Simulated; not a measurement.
# Cl₂F₂Ga₂H₂: one molecule under many settings

Aim: run Cl₂F₂Ga₂H₂ under a spread of inputs, and see what each costs and gives.

Computed with an electronic-structure code, Gaussian basis. Level: the settings change from run to run.

## 1. The relaxed structure

The structure was relaxed beforehand with PBE0-D4 in a triple-zeta def2 set.

8 atoms, charge 0, spin multiplicity 1.

Atoms are counted from 1 here; the program's logs count them from 0.

Bond lengths: Cl1–Ga2 2.121 Å, Ga2–F3 1.929 Å, Ga2–F6 1.929 Å, Ga2–H7 1.540 Å, F3–Ga4 1.929 Å, Ga4–Cl5 2.121 Å, Ga4–F6 1.929 Å, Ga4–H8 1.540 Å. Angles: Cl1–Ga2–F3 107.0°, Cl1–Ga2–F6 107.0°, Cl1–Ga2–H7 129.7°, F3–Ga2–F6 79.1°, F3–Ga2–H7 111.3°, F6–Ga2–H7 111.3°, Ga2–F3–Ga4 100.9°, F3–Ga4–Cl5 107.0°, F3–Ga4–F6 79.1°, F3–Ga4–H8 111.3°, Cl5–Ga4–F6 107.0°, Cl5–Ga4–H8 129.7°, F6–Ga4–H8 111.3°, Ga2–F6–Ga4 100.9°.

## 2. B3LYP/def2-SVP

Contents of in.yaml:

```yaml
crystal:
  periodic: [false, false, false]
  atoms:
    - {symbol: Cl, position_ang: [0.088297, 2.320323, 1.714231]}
    - {symbol: Ga, position_ang: [1.093120, 0.852173, 0.559011]}
    - {symbol: F, position_ang: [0.085158, 0.628596, -1.070400]}
    - {symbol: Ga, position_ang: [-0.866283, -1.005180, -0.687578]}
    - {symbol: Cl, position_ang: [-2.845203, -0.460363, -0.152127]}
    - {symbol: F, position_ang: [0.216067, -0.831793, 0.899685]}
    - {symbol: H, position_ang: [2.600560, 0.656843, 0.314093]}
    - {symbol: H, position_ang: [-0.371706, -2.160599, -1.576915]}
basis:
  gaussian: {orbitals: def2-SVP}
hamiltonian: {xc: {name: B3LYP}}
output: {forces: true}
```

Command:

```
$ dft run in.yaml --threads 4 --pin off --events-out ev --progress --plain --max-ram 10444MiB
```

The log of the run:

```text
Functional definition: B3LYP
  name "B3LYP"
  cite "Stephens, Devlin, Chabalowski & Frisch, J. Phys. Chem. 98, 11623 (1994) doi:10.1021/j100096a001"
  cite "Becke, Phys. Rev. A 38, 3098 (1988) doi:10.1103/PhysRevA.38.3098"
  cite "Lee, Yang & Parr, Phys. Rev. B 37, 785 (1988) doi:10.1103/PhysRevB.37.785"
  cite "Vosko, Wilk & Nusair, Can. J. Phys. 58, 1200 (1980) doi:10.1139/p80-159"
  parameter a0 = 0.2
  parameter ax = 0.72
  parameter ac = 0.81
  exchange = (1 - a0 - ax)*slater_x + ax*b88_x + a0*exact_x
  correlation = (1 - ac)*vwn_rpa_c + ac*lyp_c
1314 factors; integrals over basis functions are off by at most 9.3e-4 eV
mean field evaluation 1: about -135247.9946 eV, gradient 5.3e1 eV
mean field evaluation 2: about -135241.8486 eV, gradient 8.6e1 eV
mean field evaluation 4: about -135252.1170 eV, gradient 2.4e0 eV
mean field evaluation 8: about -135252.1791 eV, gradient 1.8e-1 eV
mean field evaluation 16: about -135252.1792 eV, gradient 1.2e-5 eV
mean field -135252.17920191 eV, -4970.4259084506 hartree, gradient 1.3e-5 eV, S^2 0.000000; 0 other end points of the search recorded, 0 dependent functions left out
the calculation of the forces begins
reference -135252.17949462 eV, -4970.4259192074 hartree; 58, 58 occupied and 80, 80 virtual orbitals, 1314 factors
Total energy: -135252.17949462 eV, -4970.4259192074 hartree
Atom 0 at     0.088297     2.320323     1.714231 Å, force    -0.167279     0.317279     0.246227 eV/Å
Atom 1 at     1.093120     0.852173     0.559011 Å, force     0.336823    -0.010788    -0.030097 eV/Å
Atom 2 at     0.085158     0.628596    -1.070400 Å, force     0.025091     0.089853    -0.173438 eV/Å
Atom 3 at    -0.866283    -1.005180    -0.687578 Å, force     0.069877    -0.263799    -0.200105 eV/Å
Atom 4 at    -2.845203    -0.460363    -0.152127 Å, force    -0.419241     0.078481     0.085972 eV/Å
Atom 5 at     0.216067    -0.831793     0.899685 Å, force     0.045641    -0.137516     0.133341 eV/Å
Atom 6 at     2.600560     0.656843     0.314093 Å, force     0.081359    -0.011347    -0.013907 eV/Å
Atom 7 at    -0.371706    -2.160599    -1.576915 Å, force     0.027729    -0.062164    -0.047992 eV/Å
Dipole moment:     0.409335    -0.276133    -0.231969 e Å
```

Wall time 15 s (4 threads of Intel Xeon at 2.50GHz, shared host); peak memory 0.41 GiB.

Largest force 0.435 eV/Å, dipole 2.62 D.

## 3. r2SCANh/def2-TZVP

Options: atoms shaken by 0.03 Å, density fitting with def2-universal-jkfit, D3(BJ) dispersion.

Contents of in.yaml:

```yaml
crystal:
  periodic: [false, false, false]
  atoms:
    - {symbol: Cl, position_ang: [0.064817, 2.329996, 1.714694]}
    - {symbol: Ga, position_ang: [1.123452, 0.918420, 0.577574]}
    - {symbol: F, position_ang: [0.079715, 0.671870, -1.027701]}
    - {symbol: Ga, position_ang: [-0.848047, -1.024603, -0.672341]}
    - {symbol: Cl, position_ang: [-2.831695, -0.516188, -0.097911]}
    - {symbol: F, position_ang: [0.172392, -0.839001, 0.922094]}
    - {symbol: H, position_ang: [2.569274, 0.639831, 0.332957]}
    - {symbol: H, position_ang: [-0.398899, -2.177546, -1.591460]}
basis:
  gaussian: {orbitals: def2-TZVP, fitting: {mean_field: def2-universal-jkfit}}
hamiltonian: {xc: {name: r2SCANh}, dispersion: d3bj}
```

Same command.

The log of the run:

```text
Warning: the engine holds no damping parameters fitted to this dispersion correction and functional, so the run takes those fitted to r2scanh beside the three-body term, which d3bj leaves out (hamiltonian.dispersion, under Limitations)
Functional definition: r2SCANh
  name "r2SCANh"
  cite "Bursch, Neugebauer, Ehlert & Grimme, J. Chem. Phys. 156, 134105 (2022) doi:10.1063/5.0086040"
  cite "Furness, Kaplan, Ning, Perdew & Sun, J. Phys. Chem. Lett. 11, 8208 (2020) doi:10.1021/acs.jpclett.0c02405"
  cite "Furness, Kaplan, Ning, Perdew & Sun, J. Phys. Chem. Lett. 11, 9248 (2020) doi:10.1021/acs.jpclett.0c03077"
  parent r2scan
  parameter a = 0.1
  parameter k0 = 0.174
  parameter k1 = 0.065
  parameter a1 = 4.9479
  exchange = (1 - a)*r2scan_x(k0 = k0, k1 = k1, a1 = a1) + a*exact_x
  correlation = r2scan_c
978 factors; integrals over basis functions are off by at most 1.6e0 eV
mean field evaluation 1: about -135268.0441 eV, gradient 5.8e1 eV
mean field evaluation 2: about -135259.9422 eV, gradient 1.0e2 eV
mean field evaluation 4: about -135272.3711 eV, gradient 3.4e0 eV
mean field evaluation 8: about -135272.3819 eV, gradient 8.1e-2 eV
mean field evaluation 16: about -135272.3819 eV, gradient 1.3e-5 eV
mean field -135272.38194728 eV, -4971.1683456488 hartree, gradient 1.3e-5 eV, S^2 0.000000; 0 other end points of the search recorded, 0 dependent functions left out
reference -135272.38195960 eV, -4971.1683461016 hartree; 58, 58 occupied and 186, 186 virtual orbitals, 978 factors
Total energy: -135272.45095207 eV, -4971.1708815281 hartree
```

It took 23 s on 4 threads of Intel Xeon at 2.50GHz, shared host; peak memory 0.72 GiB.

## 4. B97/6-31G

This run has atoms shaken by 0.03 Å, the search for lower states set to full.

Contents of in.yaml:

```yaml
crystal:
  periodic: [false, false, false]
  atoms:
    - {symbol: Cl, position_ang: [0.091966, 2.341042, 1.700851]}
    - {symbol: Ga, position_ang: [1.117963, 0.860502, 0.556806]}
    - {symbol: F, position_ang: [0.065602, 0.619549, -1.083270]}
    - {symbol: Ga, position_ang: [-0.908975, -0.962207, -0.736270]}
    - {symbol: Cl, position_ang: [-2.815647, -0.391310, -0.176261]}
    - {symbol: F, position_ang: [0.190754, -0.826275, 0.864452]}
    - {symbol: H, position_ang: [2.663145, 0.655357, 0.308412]}
    - {symbol: H, position_ang: [-0.363789, -2.111882, -1.528748]}
basis:
  gaussian: {orbitals: 6-31G}
hamiltonian: {xc: {name: B97}}
scf: {lower_state_search: full}
```

Same command.

The log of the run:

```text
Functional definition: B97
  name "B97"
  cite "Becke, J. Chem. Phys. 107, 8554 (1997) doi:10.1063/1.475007"
  parameter cx = 0.1943
  parameter cx0 = 0.8094
  parameter cx1 = 0.5073
  parameter cx2 = 0.7481
  parameter css0 = 0.1737
  parameter css1 = 2.3487
  parameter css2 = -2.4868
  parameter cos0 = 0.9454
  parameter cos1 = 0.7471
  parameter cos2 = -4.5961
  exchange = spin_sum(e_x_unif_s*poly(b97_u_x, cx0, cx1, cx2)) + cx*exact_x
  correlation = spin_sum(e_c_pw_same_spin*poly(b97_u_same, css0, css1, css2))
      + integral(e_c_pw_opposite_spin*poly(b97_u_opposite, cos0, cos1, cos2))
1021 factors; integrals over basis functions are off by at most 5.9e-4 eV
mean field evaluation 1: about -135238.7563 eV, gradient 5.0e1 eV
mean field evaluation 2: about -135238.7788 eV, gradient 5.0e1 eV
mean field evaluation 4: about -135242.8312 eV, gradient 5.6e0 eV
mean field evaluation 8: about -135242.9106 eV, gradient 3.5e-1 eV
mean field evaluation 16: about -135242.9109 eV, gradient 1.1e-4 eV
mean field -135242.91094544 eV, -4970.0853063076 hartree, gradient 1.1e-5 eV, S^2 0.000000; 0 other end points of the search recorded, 0 dependent functions left out
reference -135242.91098683 eV, -4970.0853078283 hartree; 58, 58 occupied and 48, 48 virtual orbitals, 1021 factors
Total energy: -135242.91098683 eV, -4970.0853078283 hartree
```

Run time: 17 s. Hardware: 4 threads of Intel Xeon at 2.50GHz, shared host; peak memory 0.35 GiB.

## 5. B3LYP5/def2-TZVPD

Set apart from the defaults: unrestricted orbitals, atoms shaken by 0.03 Å, high accuracy.

Contents of in.yaml:

```yaml
crystal:
  periodic: [false, false, false]
  atoms:
    - {symbol: Cl, position_ang: [0.062949, 2.312471, 1.756621]}
    - {symbol: Ga, position_ang: [1.084945, 0.850381, 0.552230]}
    - {symbol: F, position_ang: [0.092663, 0.583142, -1.052507]}
    - {symbol: Ga, position_ang: [-0.815748, -1.013727, -0.712536]}
    - {symbol: Cl, position_ang: [-2.841355, -0.529108, -0.159811]}
    - {symbol: F, position_ang: [0.183948, -0.828151, 0.903511]}
    - {symbol: H, position_ang: [2.614957, 0.664013, 0.254543]}
    - {symbol: H, position_ang: [-0.373914, -2.136613, -1.510709]}
basis:
  gaussian: {orbitals: def2-TZVPD}
magnetization: {spin_polarized: true, initial_magnetization: 0}
hamiltonian: {xc: {name: B3LYP5}}
accuracy: high
```

The command is unchanged.

The log of the run:

```text
Functional definition: B3LYP5
  name "B3LYP5"
  cite "Stephens, Devlin, Chabalowski & Frisch, J. Phys. Chem. 98, 11623 (1994) doi:10.1021/j100096a001"
  cite "Becke, Phys. Rev. A 38, 3098 (1988) doi:10.1103/PhysRevA.38.3098"
  cite "Lee, Yang & Parr, Phys. Rev. B 37, 785 (1988) doi:10.1103/PhysRevB.37.785"
  cite "Vosko, Wilk & Nusair, Can. J. Phys. 58, 1200 (1980) doi:10.1139/p80-159"
  parameter a0 = 0.2
  parameter ax = 0.72
  parameter ac = 0.81
  exchange = (1 - a0 - ax)*slater_x + ax*b88_x + a0*exact_x
  correlation = (1 - ac)*vwn5_c + ac*lyp_c
4673 factors; integrals over basis functions are off by at most 5.7e-9 eV
mean field evaluation 1: about -135263.5548 eV, gradient 4.4e1 eV
mean field evaluation 2: about -135255.0711 eV, gradient 7.5e1 eV
mean field evaluation 4: about -135268.5462 eV, gradient 2.5e0 eV
mean field evaluation 8: about -135268.6612 eV, gradient 3.1e-1 eV
mean field evaluation 16: about -135268.6616 eV, gradient 1.0e-4 eV
mean field -135268.66157127 eV, -4971.0316243524 hartree, gradient 6.2e-8 eV, S^2 0.000000; 0 other end points of the search recorded, 0 dependent functions left out
reference -135268.66161735 eV, -4971.0316260455 hartree; 58, 58 occupied and 240, 240 virtual orbitals, 4673 factors
Total energy: -135268.66161735 eV, -4971.0316260455 hartree
```

Run time: 2.3 min. Hardware: 4 threads of Intel Xeon at 2.50GHz, shared host; peak memory 3.6 GiB.

⟨S²⟩ 0.000.

## 6. wB97X-V/aug-cc-pVDZ

Contents of in.yaml:

```yaml
crystal:
  periodic: [false, false, false]
  atoms:
    - {symbol: Cl, position_ang: [0.088297, 2.320323, 1.714231]}
    - {symbol: Ga, position_ang: [1.093120, 0.852173, 0.559011]}
    - {symbol: F, position_ang: [0.085158, 0.628596, -1.070400]}
    - {symbol: Ga, position_ang: [-0.866283, -1.005180, -0.687578]}
    - {symbol: Cl, position_ang: [-2.845203, -0.460363, -0.152127]}
    - {symbol: F, position_ang: [0.216067, -0.831793, 0.899685]}
    - {symbol: H, position_ang: [2.600560, 0.656843, 0.314093]}
    - {symbol: H, position_ang: [-0.371706, -2.160599, -1.576915]}
basis:
  gaussian: {orbitals: aug-cc-pVDZ}
hamiltonian: {xc: {name: wB97X-V}}
output: {forces: true}
```

The command is unchanged.

The log of the run:

```text
Functional definition: wB97X-V
  name "wB97X-V"
  cite "Mardirossian & Head-Gordon, Phys. Chem. Chem. Phys. 16, 9904 (2014) doi:10.1039/C3CP54374A"
  cite "Becke, J. Chem. Phys. 107, 8554 (1997) doi:10.1063/1.475007"
  cite "Vydrov & Van Voorhis, J. Chem. Phys. 133, 244103 (2010) doi:10.1063/1.3521275"
  parameter omega = 0.3/bohr
  parameter cx = 0.167
  parameter cx1 = 0.603
  parameter cx2 = 1.194
  parameter css0 = 0.556
  parameter css1 = -0.257
  parameter cos0 = 1.219
  parameter cos1 = -1.850
  parameter b = 6.0
  parameter c = 0.01
  exchange = spin_sum(e_x_unif_sr(omega)*poly(b97_u_x, 1 - cx, cx1, cx2)) + cx*exact_x_sr(omega) + exact_x_lr(omega)
  correlation = spin_sum(e_c_pw_same_spin*poly(b97_u_same, css0, css1))
      + integral(e_c_pw_opposite_spin*poly(b97_u_opposite, cos0, cos1)) + vv10(b, c)
1936 factors; integrals over basis functions are off by at most 3.4e-4 eV
572 factors; integrals over basis functions are off by at most 1.5e-5 eV
mean field evaluation 1: about -135254.4011 eV, gradient 4.8e1 eV
mean field evaluation 2: about -135254.3465 eV, gradient 5.5e1 eV
mean field evaluation 4: about -135258.6143 eV, gradient 1.5e0 eV
mean field evaluation 8: about -135258.6635 eV, gradient 2.2e-2 eV
mean field evaluation 16: about -135258.6635 eV, gradient 1.6e-5 eV
mean field -135258.66349895 eV, -4970.6642019714 hartree, gradient 1.6e-5 eV, S^2 0.000000; 0 other end points of the search recorded, 0 dependent functions left out
the calculation of the forces begins
reference -135258.66349586 eV, -4970.6642018577 hartree; 58, 58 occupied and 132, 132 virtual orbitals, 1936 factors
Total energy: -135258.66349586 eV, -4970.6642018577 hartree
Atom 0 at     0.088297     2.320323     1.714231 Å, force    -0.124282     0.164640     0.130215 eV/Å
Atom 1 at     1.093120     0.852173     0.559011 Å, force     0.316449    -0.066781    -0.070242 eV/Å
Atom 2 at     0.085158     0.628596    -1.070400 Å, force    -0.019273     0.110005    -0.133729 eV/Å
Atom 3 at    -0.866283    -1.005180    -0.687578 Å, force     0.135460    -0.238312    -0.185564 eV/Å
Atom 4 at    -2.845203    -0.460363    -0.152127 Å, force    -0.223855     0.070293     0.066914 eV/Å
Atom 5 at     0.216067    -0.831793     0.899685 Å, force    -0.000600    -0.096541     0.144968 eV/Å
Atom 6 at     2.600560     0.656843     0.314093 Å, force    -0.050509     0.020226     0.018255 eV/Å
Atom 7 at    -0.371706    -2.160599    -1.576915 Å, force    -0.033390     0.036471     0.029182 eV/Å
Dipole moment:     0.475960    -0.321082    -0.269720 e Å
```

It took 49 s on 4 threads of Intel Xeon at 2.50GHz, shared host; peak memory 1.1 GiB.

Largest force 0.331 eV/Å, dipole 3.05 D.

## 7. CAM-B3LYP/cc-pVTZ-DK

This run has D4 dispersion, the search for lower states set to light.

Edit in.yaml of step 6 so:

```diff
@@ -12,4 +12,5 @@
 basis:
-  gaussian: {orbitals: aug-cc-pVDZ}
-hamiltonian: {xc: {name: wB97X-V}}
+  gaussian: {orbitals: cc-pVTZ-DK}
+hamiltonian: {xc: {name: CAM-B3LYP}, dispersion: d4}
+scf: {lower_state_search: light}
 output: {forces: true}
```

Same command.

The log of the run:

```text
Functional definition: CAM-B3LYP
  name "CAM-B3LYP"
  cite "Yanai, Tew & Handy, Chem. Phys. Lett. 393, 51 (2004) doi:10.1016/j.cplett.2004.06.011"
  cite "Iikura, Tsuneda, Yanai & Hirao, J. Chem. Phys. 115, 3540 (2001) doi:10.1063/1.1383587"
  cite "Becke, Phys. Rev. A 38, 3098 (1988) doi:10.1103/PhysRevA.38.3098"
  cite "Lee, Yang & Parr, Phys. Rev. B 37, 785 (1988) doi:10.1103/PhysRevB.37.785"
  cite "Vosko, Wilk & Nusair, Can. J. Phys. 58, 1200 (1980) doi:10.1139/p80-159"
  parameter alpha = 0.19
  parameter beta = 0.46
  parameter omega = 0.33/bohr
  parameter ac = 0.81
  # Exact exchange under (alpha + beta erf(omega r))/r, Becke's under what is left of 1/r.
  exchange = (1 - alpha - beta)*b88_x + beta*b88_x_sr(omega) + alpha*exact_x + beta*exact_x_lr(omega)
  correlation = (1 - ac)*vwn5_c + ac*lyp_c
1794 factors; their error is unknown
352 factors; integrals over basis functions are off by at most 1.2e-5 eV
mean field evaluation 1: about -136396.9581 eV, gradient 5.6e1 eV
mean field evaluation 2: about -136394.0085 eV, gradient 7.7e1 eV
mean field evaluation 4: about -136401.4593 eV, gradient 1.9e0 eV
mean field evaluation 8: about -136401.4682 eV, gradient 9.4e-2 eV
mean field evaluation 16: about -136401.9120 eV, gradient 1.2e-4 eV
mean field -136401.91199530 eV, -5012.6778092906 hartree, gradient 3.5e-5 eV, S^2 0.000000; 0 other end points of the search recorded, 0 dependent functions left out
the calculation of the forces begins
reference -136401.91214764 eV, -5012.6778148891 hartree; 58, 58 occupied and 184, 184 virtual orbitals, 1794 factors
Total energy: -136402.16494464 eV, -5012.6871050072 hartree
Relativity: scalar
Atom 0 at     0.088297     2.320323     1.714231 Å, force     0.034220    -0.072475    -0.056109 eV/Å
Atom 1 at     1.093120     0.852173     0.559011 Å, force     0.303441     0.038832     0.008920 eV/Å
Atom 2 at     0.085158     0.628596    -1.070400 Å, force    -0.006423    -0.029289     0.053648 eV/Å
Atom 3 at    -0.866283    -1.005180    -0.687578 Å, force     0.003085    -0.245854    -0.182330 eV/Å
Atom 4 at    -2.845203    -0.460363    -0.152127 Å, force     0.095119    -0.014717    -0.017313 eV/Å
Atom 5 at     0.216067    -0.831793     0.899685 Å, force    -0.012698     0.042239    -0.042829 eV/Å
Atom 6 at     2.600560     0.656843     0.314093 Å, force    -0.320240     0.034584     0.046816 eV/Å
Atom 7 at    -0.371706    -2.160599    -1.576915 Å, force    -0.096504     0.246680     0.189198 eV/Å
Dipole moment:     0.475029    -0.320455    -0.269189 e Å
```

It took 34 s on 4 threads of Intel Xeon at 2.50GHz, shared host; peak memory 1.3 GiB.

Largest force 0.326 eV/Å, dipole 3.04 D.

## 8. wB97X-V/aug-cc-pVTZ

Set apart from the defaults: multiplicity 3, a grid of angular degree 11, the search for lower states set to light.

Edit in.yaml of step 7 so:

```diff
@@ -12,4 +12,5 @@
 basis:
-  gaussian: {orbitals: cc-pVTZ-DK}
-hamiltonian: {xc: {name: CAM-B3LYP}, dispersion: d4}
+  gaussian: {orbitals: aug-cc-pVTZ, final_grid: {core_spheres: 5, valence_spheres: 4, degree: 11}}
+magnetization: {spin_polarized: true, initial_magnetization: 2}
+hamiltonian: {xc: {name: wB97X-V}}
 scf: {lower_state_search: light}
```

Launched as before.

The log of the run:

```text
Functional definition: wB97X-V
  name "wB97X-V"
  cite "Mardirossian & Head-Gordon, Phys. Chem. Chem. Phys. 16, 9904 (2014) doi:10.1039/C3CP54374A"
  cite "Becke, J. Chem. Phys. 107, 8554 (1997) doi:10.1063/1.475007"
  cite "Vydrov & Van Voorhis, J. Chem. Phys. 133, 244103 (2010) doi:10.1063/1.3521275"
  parameter omega = 0.3/bohr
  parameter cx = 0.167
  parameter cx1 = 0.603
  parameter cx2 = 1.194
  parameter css0 = 0.556
  parameter css1 = -0.257
  parameter cos0 = 1.219
  parameter cos1 = -1.850
  parameter b = 6.0
  parameter c = 0.01
  exchange = spin_sum(e_x_unif_sr(omega)*poly(b97_u_x, 1 - cx, cx1, cx2)) + cx*exact_x_sr(omega) + exact_x_lr(omega)
  correlation = spin_sum(e_c_pw_same_spin*poly(b97_u_same, css0, css1))
      + integral(e_c_pw_opposite_spin*poly(b97_u_opposite, cos0, cos1)) + vv10(b, c)
2204 factors; their error is unknown
537 factors; integrals over basis functions are off by at most 1.7e-5 eV
mean field evaluation 1: about -135251.4711 eV, gradient 3.9e1 eV
mean field evaluation 2: about -135249.0691 eV, gradient 5.3e1 eV
mean field evaluation 4: about -135256.2012 eV, gradient 1.9e0 eV
mean field evaluation 8: about -135256.2599 eV, gradient 2.7e-1 eV
mean field evaluation 16: about -135256.3381 eV, gradient 3.4e-1 eV
mean field evaluation 32: about -135257.3929 eV, gradient 2.7e-6 eV
mean field -135257.39286634 eV, -4970.6175070844 hartree, gradient 2.7e-6 eV, S^2 2.009623; 6 other end points of the search recorded, 0 dependent functions left out
the calculation of the forces begins
reference -135257.39286744 eV, -4970.6175071247 hartree; 59, 57 occupied and 297, 299 virtual orbitals, 2204 factors
Total energy: -135257.39286744 eV, -4970.6175071247 hartree
Atom 0 at     0.088297     2.320323     1.714231 Å, force     0.045995    -0.022268    -0.019667 eV/Å
Atom 1 at     1.093120     0.852173     0.559011 Å, force     0.013097    -0.181626    -0.135635 eV/Å
Atom 2 at     0.085158     0.628596    -1.070400 Å, force     0.605931     0.729505    -0.160324 eV/Å
Atom 3 at    -0.866283    -1.005180    -0.687578 Å, force     2.522093    -0.317128    -0.404615 eV/Å
Atom 4 at    -2.845203    -0.460363    -0.152127 Å, force    -5.017752     1.360058     1.342637 eV/Å
Atom 5 at     0.216067    -0.831793     0.899685 Å, force     0.661586     0.098186     0.689809 eV/Å
Atom 6 at     2.600560     0.656843     0.314093 Å, force    -0.042214     0.057554     0.045452 eV/Å
Atom 7 at    -0.371706    -2.160599    -1.576915 Å, force     1.211264    -1.724281    -1.357657 eV/Å
Dipole moment:    -0.023553    -0.149747    -0.109198 e Å
```

Run time: 7.5 min. Hardware: 4 threads of Intel Xeon at 2.50GHz, shared host; peak memory 4.5 GiB.

Largest force 5.369 eV/Å, dipole 0.90 D, ⟨S²⟩ 2.010.

(Part 1 of 2 ends here.)
